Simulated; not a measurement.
# InGaN2: a line through a two-coordinate scan, part 2 of 2

One line of a two-coordinate grid on InGaN2 (P3m1, No. 156; 4 atoms in the cell): lattice constant c is varied, at lattice constant a (and b) = 3.320 Å.

DFT PBEsol, scalar-relativistic, plane waves, PAW. Earlier steps stand in the parts before.

## 8. Grid point (3.320 Å, 5.647 Å)

Contents of input.yaml:

```yaml
crystal:
  lattice:
    - [3.3203, 0.0, 0.0]
    - [-1.66015, 2.8754641482, 0.0]
    - [0.0, 0.0, 5.6472]
  atoms:
    - { symbol: In, position: [0.0, 0.0, 0.9971012173] }
    - { symbol: Ga, position: [0.6666666667, 0.3333333333, 0.4959017442] }
    - { symbol: "N", position: [0.6666666667, 0.3333333333, 0.1460468452] }
    - { symbol: "N", position: [0.0, 0.0, 0.6025491933] }
basis:
  ecutwfc: 520.0
kpoints:
  mp_grid: { grid: [12, 12, 6] }
hamiltonian:
  xc: pbesol
  pseudopotentials: { kind: paw, paw: { folder: soft_1 } }
scf:
  occupations: { method: gaussian, width: 0.03 }
output:
  forces: true
  stress: true
  eigenvalues: true
```

The run is started by

```console
> dft run input.yaml --threads 1 --pin off --max-ram 2048MiB --backend cpu --events-out ev --progress --plain --runs-dir out
```

Standard output, shortened:

```text
Warning: <dir> the record states the generating functional pbe (its physics header spells it `PBE`), which answers neither for hamiltonian.xc's functional nor for the pbesol family's — results may be inconsistent (PPs are generated against a specific XC)
[...]
Warning: RAYON_NUM_THREADS=1 ignored (pool sized by the plan → 1); use --threads N
[...]
Pseudopotentials: kind: paw
Pseudopotential: In, paw, valence charge 13, recommended cutoff 420 eV (normal), <dir>
Pseudopotential: Ga, paw, valence charge 13, recommended cutoff 420 eV (normal), <dir>
Pseudopotential: N, paw, valence charge 5, recommended cutoff 420 eV (normal), <dir>
Functional definition: PBEsol
[...]
Crystal: 4 atoms, lattice volume = 53.916 Å³
Basis set: ecut = 520 eV, 1449 PW (Γ), exchange–correlation on 50×50×90 points (8 copies of the dense FFT grid, shifted against one another)
Bands: 22, of which v1, the nominal top of the filled ones, is band 18 counted from 1 (17 counted from 0)
Symmetry: 6 space group operations
Space group: P3m1 (ITA 156), of the structure as read, at distance tolerance 3.8e-5 Å
k-points: 100 of 864 (time reversal used)
[...]
SCF iter   1: F=—  HF=-10027.441826 eV  |F-HF|=—  |Δ(HF+E_count)|=         —  Δρ=8.15e-2  dr2=3.80e0  ethr=3.10e-3  ⟨swp⟩=5.3  Hψ=9883  notcnv=0
[...]
SCF iter   9: F=-10026.448622 eV  HF=-10026.448622 eV  |F-HF|=1.84e-9  |Δ(HF+E_count)|=   8.54e-8  Δρ=4.18e-6  dr2=1.17e-8  ethr=2.78e-10  ⟨swp⟩=5.1  Hψ=9942  notcnv=0
[...]
SCF converged after 9 iterations
Free energy (F): -10026.448622 eV
[...]
E sigma→0 (E₀):  -10026.448622 eV
Entropy (-TS):   -0.000000 eV (-0.000 meV/atom)
Fermi energy:    9.730883 eV
[...]
--- Forces (eV/Å), atoms counted from 1 ---
  atom   1  In    -0.00000000     0.00000000    -0.36757553
  atom   2  Ga    -0.00000000     0.00000000    -0.31130880
  atom   3  N      0.00000000     0.00000000     0.45310693
  atom   4  N      0.00000000     0.00000000     0.22576224
[...]
--- Stress (GPa, compression-positive) ---
        2.583761       0.000000      -0.000000
       -0.000000       2.583761       0.000000
       -0.000000       0.000000      -7.863833
  P = ⅓ Tr σ = -0.8988 GPa (-8.988 kbar)
--- Band table (eV; the first three rows and the last of 100) ---
[... band rows left out ...]
[...]
```

It took 19 s on 1 thread of Intel Xeon Platinum 8175M at 2.50GHz (Skylake/Cascade Lake), shared host; peak memory 0.51 GiB.

Energy on the map's scale: 11 meV/atom.

## 9. Point (3.320 Å, 5.794 Å)

input.yaml: that of step 8 with these lines changed.

```diff
@@ -4,3 +4,3 @@
     - [-1.66015, 2.8754641482, 0.0]
-    - [0.0, 0.0, 5.6472]
+    - [0.0, 0.0, 5.7939]
   atoms:
```

The run is started by

```console
> dft run input.yaml --threads 1 --pin off --max-ram 2048MiB --backend cpu --events-out ev --progress --plain --runs-dir out
```

Standard output, shortened:

```text
[...]
SCF converged after 9 iterations
Free energy (F): -10026.347900 eV
[...]
E sigma→0 (E₀):  -10026.347875 eV
Entropy (-TS):   -0.000052 eV (-0.013 meV/atom)
Fermi energy:    9.309103 eV
[...]
--- Forces (eV/Å), atoms counted from 1 ---
  atom   1  In    -0.00000000     0.00000000    -0.41601591
  atom   2  Ga    -0.00000000     0.00000000    -0.42987791
  atom   3  N      0.00000000     0.00000000     0.57559550
  atom   4  N      0.00000000     0.00000000     0.27027454
[...]
--- Stress (GPa, compression-positive) ---
        1.135255       0.000000      -0.000000
        0.000000       1.135255      -0.000000
       -0.000000       0.000000     -14.859545
  P = ⅓ Tr σ = -4.1963 GPa (-41.963 kbar)
--- Band table (eV; the first three rows and the last of 100) ---
  k-point 0: bands = ["-5.9262", "-5.6628", "-4.4955", "-4.4955", "-4.4026", "-4.3227", "-4.3227", "-4.1880", "-4.1880", "-3.7747", "-3.7747", "-2.7510", "2.6478", "8.2318", "8.2318", "8.7790", "9.2364", "9.3061", "9.3061", "12.6749", "16.1252", "18.3947"]
[...]
```

Wall time 14 s (1 thread of Intel Xeon Platinum 8175M at 2.50GHz (Skylake/Cascade Lake), shared host); peak memory 0.52 GiB.

That is 36 meV/atom from the zero.

## 10. Changing settings: occupations.width 0.005, eigensolver.kind davidson, ecutwfc left out

input.yaml: that of step 9 with these lines changed.

```diff
@@ -10,4 +10,2 @@
     - { symbol: "N", position: [0.0, 0.0, 0.6025491933] }
-basis:
-  ecutwfc: 520.0
 kpoints:
@@ -18,6 +16,7 @@
 scf:
-  occupations: { method: gaussian, width: 0.03 }
+  occupations: { method: gaussian, width: 0.005 }
+  eigensolver: { kind: davidson }
 output:
   forces: true
+  eigenvalues: true
   stress: true
-  eigenvalues: true
```

The run is started by

```console
> dft run input.yaml --threads 1 --pin off --max-ram 2048MiB --backend cpu --events-out ev --progress --plain --runs-dir out
```

Standard output, shortened:

```text
Warning: <dir> the record states the generating functional pbe (its physics header spells it `PBE`), which answers neither for hamiltonian.xc's functional nor for the pbesol family's — results may be inconsistent (PPs are generated against a specific XC)
[...]
Warning: RAYON_NUM_THREADS=1 ignored (pool sized by the plan → 1); use --threads N
[...]
[... 5 set-up lines as earlier in the session ...]
[...]
Crystal: 4 atoms, lattice volume = 55.317 Å³
Basis set: ecut = 420 eV, 1111 PW (Γ), exchange–correlation on 48×48×80 points (8 copies of the dense FFT grid, shifted against one another)
Bands: 22, of which v1, the nominal top of the filled ones, is band 18 counted from 1 (17 counted from 0)
[... 2 set-up lines as earlier in the session ...]
k-points: 100 of 864 (time reversal used)
[...]
SCF iter   1: F=—  HF=-10027.226866 eV  |F-HF|=—  |Δ(HF+E_count)|=         —  Δρ=7.81e-2  dr2=3.59e0  ethr=1.00e-1  ⟨swp⟩=4.1  Hψ=6368  notcnv=0
[...]
SCF iter  10: F=-10026.341294 eV  HF=-10026.341294 eV  |F-HF|=1.74e-9  |Δ(HF+E_count)|=   2.24e-8  Δρ=3.55e-6  dr2=6.28e-9  ethr=3.25e-10  ⟨swp⟩=3.0  Hψ=4929  notcnv=0
[...]
SCF converged after 10 iterations
Free energy (F): -10026.341294 eV
[...]
E sigma→0 (E₀):  -10026.341291 eV
Entropy (-TS):   -0.000007 eV (-0.002 meV/atom)
Fermi energy:    9.306318 eV
[...]
--- Forces (eV/Å), atoms counted from 1 ---
  atom   1  In    -0.00000000     0.00000000    -0.41542732
  atom   2  Ga    -0.00000000     0.00000000    -0.43020371
  atom   3  N      0.00000000     0.00000000     0.57490962
  atom   4  N      0.00000000     0.00000000     0.27072469
[...]
--- Stress (GPa, compression-positive) ---
        1.137165       0.000000      -0.000000
        0.000000       1.137165       0.000000
       -0.000000       0.000000     -14.856961
  P = ⅓ Tr σ = -4.1942 GPa (-41.942 kbar)
--- Band table (eV; the first three rows and the last of 100) ---
[... band rows left out ...]
[...]
```

It took 18 s on 1 thread of Intel Xeon Platinum 8175M at 2.50GHz (Skylake/Cascade Lake), shared host; peak memory 0.43 GiB.

```
    run     ending        energy change  pressure (GPa)  gap (eV)  force (eV/Å)  cycles  time
 step 9  converged                    0            -4.2      0.00          0.58       9  14 s
variant  converged  +1.6 meV/atom (σ→0)            -4.2      0.00          0.57      10  18 s
```

Changing the smearing, solver and cutoff moves the energy by +1.6 meV/atom (σ→0 values). More than one kind of setting changed, and this run alone doesn't tell their shares apart.

## 11. Grid point (3.320 Å, 5.941 Å)

input.yaml: that of step 9 with these lines changed.

```diff
@@ -4,3 +4,3 @@
     - [-1.66015, 2.8754641482, 0.0]
-    - [0.0, 0.0, 5.7939]
+    - [0.0, 0.0, 5.9406]
   atoms:
```

The run is started by

```console
> dft run input.yaml --threads 1 --pin off --max-ram 2048MiB --backend cpu --events-out ev --progress --plain --runs-dir out
```

Standard output, shortened:

```text
[...]
SCF converged after 9 iterations
Free energy (F): -10026.193341 eV
[...]
E sigma→0 (E₀):  -10026.193312 eV
Entropy (-TS):   -0.000057 eV (-0.014 meV/atom)
Fermi energy:    8.986352 eV
[...]
--- Forces (eV/Å), atoms counted from 1 ---
  atom   1  In    -0.00000000     0.00000000    -0.36766920
  atom   2  Ga    -0.00000000     0.00000000    -0.44555262
  atom   3  N      0.00000000     0.00000000     0.58706331
  atom   4  N      0.00000000     0.00000000     0.22611978
[...]
--- Stress (GPa, compression-positive) ---
       -0.125345       0.000000      -0.000000
        0.000000      -0.125345       0.000000
       -0.000000       0.000000     -20.253678
  P = ⅓ Tr σ = -6.8348 GPa (-68.348 kbar)
--- Band table (eV; the first three rows and the last of 100) ---
  k-point 0: bands = ["-6.1287", "-5.9204", "-4.8615", "-4.8615", "-4.7411", "-4.6925", "-4.6925", "-4.5529", "-4.5529", "-4.1522", "-4.1522", "-3.2180", "2.4073", "7.9703", "7.9703", "8.3624", "8.6832", "8.9814", "8.9814", "12.3093", "15.5247", "17.6121"]
[...]
```

Wall time 19 s (1 thread of Intel Xeon Platinum 8175M at 2.50GHz (Skylake/Cascade Lake), shared host); peak memory 0.52 GiB.

That is 75 meV/atom from the zero.

## 12. A run with other settings

input.yaml: that of step 11 with these lines changed.

```diff
@@ -18,6 +18,7 @@
 scf:
-  occupations: { method: gaussian, width: 0.03 }
+  occupations: { method: fixed }
+  max_iter: 50
 output:
   forces: true
+  eigenvalues: true
   stress: true
-  eigenvalues: true
```

The run is started by

```console
> dft run input.yaml --threads 1 --pin off --max-ram 2048MiB --backend cpu --events-out ev --progress --plain --runs-dir out
```

Standard output, shortened:

```text
Warning: <dir> the record states the generating functional pbe (its physics header spells it `PBE`), which answers neither for hamiltonian.xc's functional nor for the pbesol family's — results may be inconsistent (PPs are generated against a specific XC)
[...]
Warning: RAYON_NUM_THREADS=1 ignored (pool sized by the plan → 1); use --threads N
[...]
[... 5 set-up lines as earlier in the session ...]
[...]
Crystal: 4 atoms, lattice volume = 56.717 Å³
Basis set: ecut = 520 eV, 1535 PW (Γ), exchange–correlation on 50×50×90 points (8 copies of the dense FFT grid, shifted against one another)
Bands: 22, of which v1, the nominal top of the filled ones, is band 18 counted from 1 (17 counted from 0)
[... 2 set-up lines as earlier in the session ...]
k-points: 100 of 864 (time reversal used)
[...]
SCF iter   1: F=—  HF=-10027.072574 eV  |F-HF|=—  |Δ(HF+E_count)|=         —  Δρ=7.56e-2  dr2=3.42e0  ethr=3.10e-3  ⟨swp⟩=5.0  Hψ=8145  notcnv=0  defer=198
[...]
SCF iter  10: F=-10026.193297 eV  HF=-10026.193297 eV  |F-HF|=8.99e-9  |Δ(HF+E_count)|=   8.73e-8  Δρ=5.08e-6  dr2=1.59e-8  ethr=2.78e-10  ⟨swp⟩=6.7  Hψ=11088  notcnv=0
WARN: a fill by count may have filled part of one level: at k-index 0 the highest filled band, 8.981450 eV, and the lowest empty band, 8.981450 eV, stand 1.421e-14 eV apart, within the solve's uncertainty, 3.162e-4 eV. If they are one level, whatever splits it, however little, can move [...]
SCF converged after 10 iterations
Free energy (F): -10026.193297 eV
[...]
E sigma→0 (E₀):  -10026.193297 eV
Fermi energy:    8.981450 eV
[...]
--- Forces (eV/Å), atoms counted from 1 ---
  atom   1  In    -0.00000000     0.00000000    -0.36762101
  atom   2  Ga    -0.00000000     0.00000000    -0.44562070
  atom   3  N      0.00000000     0.00000000     0.58706392
  atom   4  N      0.00000000     0.00000000     0.22613693
[...]
--- Stress (GPa, compression-positive) ---
       -0.125359       0.000000      -0.000000
        0.000000      -0.125359       0.000000
       -0.000000       0.000000     -20.254054
  P = ⅓ Tr σ = -6.8349 GPa (-68.349 kbar)
--- Band table (eV; the first three rows and the last of 100) ---
[... band rows left out ...]
[...]
```

Wall time 21 s (1 thread of Intel Xeon Platinum 8175M at 2.50GHz (Skylake/Cascade Lake), shared host); peak memory 0.52 GiB.

## 13. A look at that input

The program finished normally, with warnings (pseudo functional mismatch, unresolved pair at count). Its log warns: «<dir> the record states the generating functional pbe (its physics header spells it `PBE`) ...»

The suspect setting: scf.occupations.method is fixed; scf.occupations.width is missing. The risk: fixed occupations where they can't hold. No harm here: the energy lies within 1 meV an atom of the sound run's.

The way back: set scf.occupations.method to gaussian and scf.occupations.width to 0.03.

```
    run     ending       energy change  pressure (GPa)  gap (eV)  force (eV/Å)  cycles  time
step 11  converged                   0            -6.8      0.00          0.59       9  19 s
altered  converged  0.0 meV/atom (σ→0)            -6.8      0.00          0.59      10  21 s
```

Changing the smearing leaves the energy as it was (0.0 meV/atom). Cost: 10 SCF cycles against 9.

## 14. Results

The summary covers parts 1 to 2.

```
lattice constant c (Å)  step  energy (meV/atom)  slope (meV/atom per Å)  pressure (GPa)  band gap on the k-mesh (eV)  largest force on an atom (eV/Å)
                 5.061     3                142                    −691            23.0                         0.88                             1.98
                 5.207     5                 62                    −413            14.9                         0.72                             1.04
                 5.354     6                 18                    −192             8.5                         0.55                             0.39
                 5.501     7                3.5                     −19             3.3                         0.36                             0.20
                 5.647     8                 11                     117            −0.9                         0.15                             0.45
                 5.794     9                 36                     221            −4.2                         0.00                             0.58
                 5.941    11                 75                     302            −6.8                         0.00                             0.59
```

Energies count from the relaxed crystal. Slopes come from the forces (and the stress, where the cell changes), not from differences of energies.

```
                                                                                                                                                           run                   outcome
step 4, run with basis.precision f64, occupations.method tetrahedron_uncorrected, eigensolver.kind davidson, ecutwfc left out, width left out (against step 3)             +1.6 meV/atom
                                                       step 10, run with occupations.width 0.005, eigensolver.kind davidson, ecutwfc left out (against step 9)             +1.6 meV/atom
                                                                                  step 12, run with occupations.method fixed, width left out (against step 11)  converged, 10 SCF cycles
```

What this shows: The lowest point of the line is at 5.501 Å, 3.5 meV/atom from the zero. A fit to energies and slopes at the lowest point and its two neighbours puts the minimum at 5.5189 Å, with a curvature of about 1000 meV/atom per Å². The well is lopsided: two grid steps out, the energy rises by 59 meV/atom towards smaller values and 33 meV/atom towards larger ones. The highest point computed, at 5.061 Å, lies 139 meV/atom above the lowest. The gap on the mesh reads zero on part of the line; semilocal functionals close small gaps early. This is one cut through a surface in two coordinates; the map's lowest point lies off it. A rigid map gives upper bounds: relaxing the other coordinates can only lower a point. The gap on the mesh closes on part of the grid. Spin polarisation is off in the runs that give these values; a magnetic solution could lie lower.
